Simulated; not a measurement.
# Ge2Pt3: a trial structure relaxed

Aim: relax Ge2Pt3 from this start, structure listed in a database for this formula (Pnma, No. 62), and see where it ends.

Computed with an electronic-structure code (DFT PBE, scalar-relativistic, plane waves, PAW, unless a step's input says otherwise).

## 1. The starting structure

The structure is orthorhombic, space group Pnma (No. 62). The conventional cell has a = 12.299 Å, b = 7.585 Å, c = 6.912 Å, α = 90.00°, β = 90.00°, γ = 90.00°. Around Ge (site symmetry m) lie 7 Pt at 2.55 to 2.57 Å. Ge (site symmetry m) is surrounded by 7 Pt at 2.55 to 2.56 Å. Ge (site symmetry 1) is surrounded by 8 Pt at 2.60 to 2.68 Å. Pt (site symmetry m) has 5 Ge at 2.57 to 2.64 Å and 4 Pt at 2.80 to 2.82 Å as nearest neighbours. Pt (site symmetry m) is surrounded by 5 Ge at 2.56 to 2.62 Å and 4 Pt at 2.81 Å. Pt (site symmetry 1) is surrounded by 5 Ge at 2.56 to 2.68 Å and 5 Pt at 2.81 to 2.95 Å. Pt (site symmetry 1) has 5 Ge at 2.55 to 2.65 Å and 5 Pt at 2.80 to 2.96 Å as nearest neighbours.

As a file:

```
Ge Pt
1.0
    12.29928    0.00000    0.00000
     0.00000    7.58531    0.00000
     0.00000    0.00000    6.91237
Ge Pt
16 24
Direct
  0.00625 0.75000 0.87254
  0.49375 0.25000 0.37254
  0.99375 0.25000 0.12746
  0.50625 0.75000 0.62746
  0.00864 0.75000 0.37834
  0.49136 0.25000 0.87834
  0.99136 0.25000 0.62166
  0.50864 0.75000 0.12166
  0.25377 0.47531 0.62580
  0.24623 0.52469 0.12580
  0.74623 0.97531 0.37420
  0.75377 0.02469 0.87420
  0.74623 0.52469 0.37420
  0.75377 0.47531 0.87420
  0.25377 0.02469 0.62580
  0.24623 0.97531 0.12580
  0.21472 0.75000 0.84858
  0.28528 0.25000 0.34858
  0.78528 0.25000 0.15142
  0.71472 0.75000 0.65142
  0.21647 0.75000 0.40693
  0.28353 0.25000 0.90693
  0.78353 0.25000 0.59307
  0.71647 0.75000 0.09307
  0.08898 0.05936 0.87285
  0.41102 0.94064 0.37285
  0.91102 0.55936 0.12715
  0.58898 0.44064 0.62715
  0.91102 0.94064 0.12715
  0.58898 0.05936 0.62715
  0.08898 0.44064 0.87285
  0.41102 0.55936 0.37285
  0.09120 0.05821 0.37616
  0.40880 0.94179 0.87616
  0.90880 0.55821 0.62384
  0.59120 0.44179 0.12384
  0.90880 0.94179 0.62384
  0.59120 0.05821 0.12384
  0.09120 0.44179 0.37616
  0.40880 0.55821 0.87616
```

## 2. A first look at the start

input.yaml

```yaml
crystal:
  lattice:
    - [12.29927885, 0.0, 0.0]
    - [0.0, 7.58531432, 0.0]
    - [0.0, 0.0, 6.91237385]
  atoms:
    - { symbol: Ge, position: [0.00625002, 0.75, 0.8725393] }
    - { symbol: Ge, position: [0.49374998, 0.25, 0.3725393] }
    - { symbol: Ge, position: [0.99374998, 0.25, 0.1274607] }
    - { symbol: Ge, position: [0.50625002, 0.75, 0.6274607] }
    - { symbol: Ge, position: [0.00863963, 0.75, 0.37834181] }
    - { symbol: Ge, position: [0.49136037, 0.25, 0.87834181] }
    - { symbol: Ge, position: [0.99136037, 0.25, 0.62165819] }
    - { symbol: Ge, position: [0.50863963, 0.75, 0.12165819] }
    - { symbol: Ge, position: [0.25377096, 0.47530942, 0.62579585] }
    - { symbol: Ge, position: [0.24622904, 0.52469058, 0.12579585] }
    - { symbol: Ge, position: [0.74622904, 0.97530942, 0.37420415] }
    - { symbol: Ge, position: [0.75377096, 0.02469058, 0.87420415] }
    - { symbol: Ge, position: [0.74622904, 0.52469058, 0.37420415] }
    - { symbol: Ge, position: [0.75377096, 0.47530942, 0.87420415] }
    - { symbol: Ge, position: [0.25377096, 0.02469058, 0.62579585] }
    - { symbol: Ge, position: [0.24622904, 0.97530942, 0.12579585] }
    - { symbol: Pt, position: [0.21472466, 0.75, 0.84857789] }
    - { symbol: Pt, position: [0.28527534, 0.25, 0.34857789] }
    - { symbol: Pt, position: [0.78527534, 0.25, 0.15142211] }
    - { symbol: Pt, position: [0.71472466, 0.75, 0.65142211] }
    - { symbol: Pt, position: [0.21646554, 0.75, 0.40692707] }
    - { symbol: Pt, position: [0.28353446, 0.25, 0.90692707] }
    - { symbol: Pt, position: [0.78353446, 0.25, 0.59307293] }
    - { symbol: Pt, position: [0.71646554, 0.75, 0.09307293] }
    - { symbol: Pt, position: [0.08898087, 0.05935545, 0.87285253] }
    - { symbol: Pt, position: [0.41101913, 0.94064455, 0.37285253] }
    - { symbol: Pt, position: [0.91101913, 0.55935545, 0.12714747] }
    - { symbol: Pt, position: [0.58898087, 0.44064455, 0.62714747] }
    - { symbol: Pt, position: [0.91101913, 0.94064455, 0.12714747] }
    - { symbol: Pt, position: [0.58898087, 0.05935545, 0.62714747] }
    - { symbol: Pt, position: [0.08898087, 0.44064455, 0.87285253] }
    - { symbol: Pt, position: [0.41101913, 0.55935545, 0.37285253] }
    - { symbol: Pt, position: [0.0911995, 0.05820697, 0.37615988] }
    - { symbol: Pt, position: [0.4088005, 0.94179303, 0.87615988] }
    - { symbol: Pt, position: [0.9088005, 0.55820697, 0.62384012] }
    - { symbol: Pt, position: [0.5911995, 0.44179303, 0.12384012] }
    - { symbol: Pt, position: [0.9088005, 0.94179303, 0.62384012] }
    - { symbol: Pt, position: [0.5911995, 0.05820697, 0.12384012] }
    - { symbol: Pt, position: [0.0911995, 0.44179303, 0.37615988] }
    - { symbol: Pt, position: [0.4088005, 0.55820697, 0.87615988] }
basis:
  ecutwfc: 420
kpoints:
  mp_grid: { grid: [2, 4, 4] }
hamiltonian:
  xc: pbe
scf:
  occupations: { method: gaussian, width: 0.1 }
  lower_state_search: "off"
output:
  forces: true
  stress: true
  eigenvalues: true
```

Command:

```bash
$ dft run input.yaml --threads 8 --pin off --max-ram 20480MiB --backend cpu --events-out ev --progress --plain --runs-dir out
```

The program printed, shortened:

```text
[...]
SCF converged after 8 iterations
Free energy (F): -369288.888598 eV
[...]
E sigma→0 (E₀):  -369288.845570 eV
Entropy (-TS):   -0.086057 eV (-2.151 meV/atom)
Fermi energy:    18.435509 eV
[...]
--- Forces (eV/Å), atoms counted from 1 ---
  atom   1  Ge     0.00093280     0.00000000     0.02125789
  atom   2  Ge    -0.00093280     0.00000000     0.02125789
  atom   3  Ge    -0.00093280     0.00000000    -0.02125789
  atom   4  Ge     0.00093280     0.00000000    -0.02125789
  atom   5  Ge     0.02727559     0.00000000    -0.01470115
  atom   6  Ge    -0.02727559     0.00000000    -0.01470115
  atom   7  Ge    -0.02727559     0.00000000     0.01470115
  atom   8  Ge     0.02727559     0.00000000     0.01470115
[...]
--- Stress (GPa, compression-positive) ---
        4.574086       0.000000       0.000000
        0.000000       5.381894       0.000000
        0.000000       0.000000       4.626304
  P = ⅓ Tr σ = 4.8608 GPa (48.608 kbar)
--- Band table (eV; the first three rows and the last of 18) ---
[...]
```

Run time: 64 s. Hardware: 8 threads of Arm Neoverse V1, shared host; peak memory 9.6 GiB.

Read-out: pressure 4.9 GPa, largest force 0.15 eV/Å, gap on this mesh none (metal). Stress or forces are large, so a loose relaxation on a coarse mesh comes first.

(Continued in part 2 of 4.)
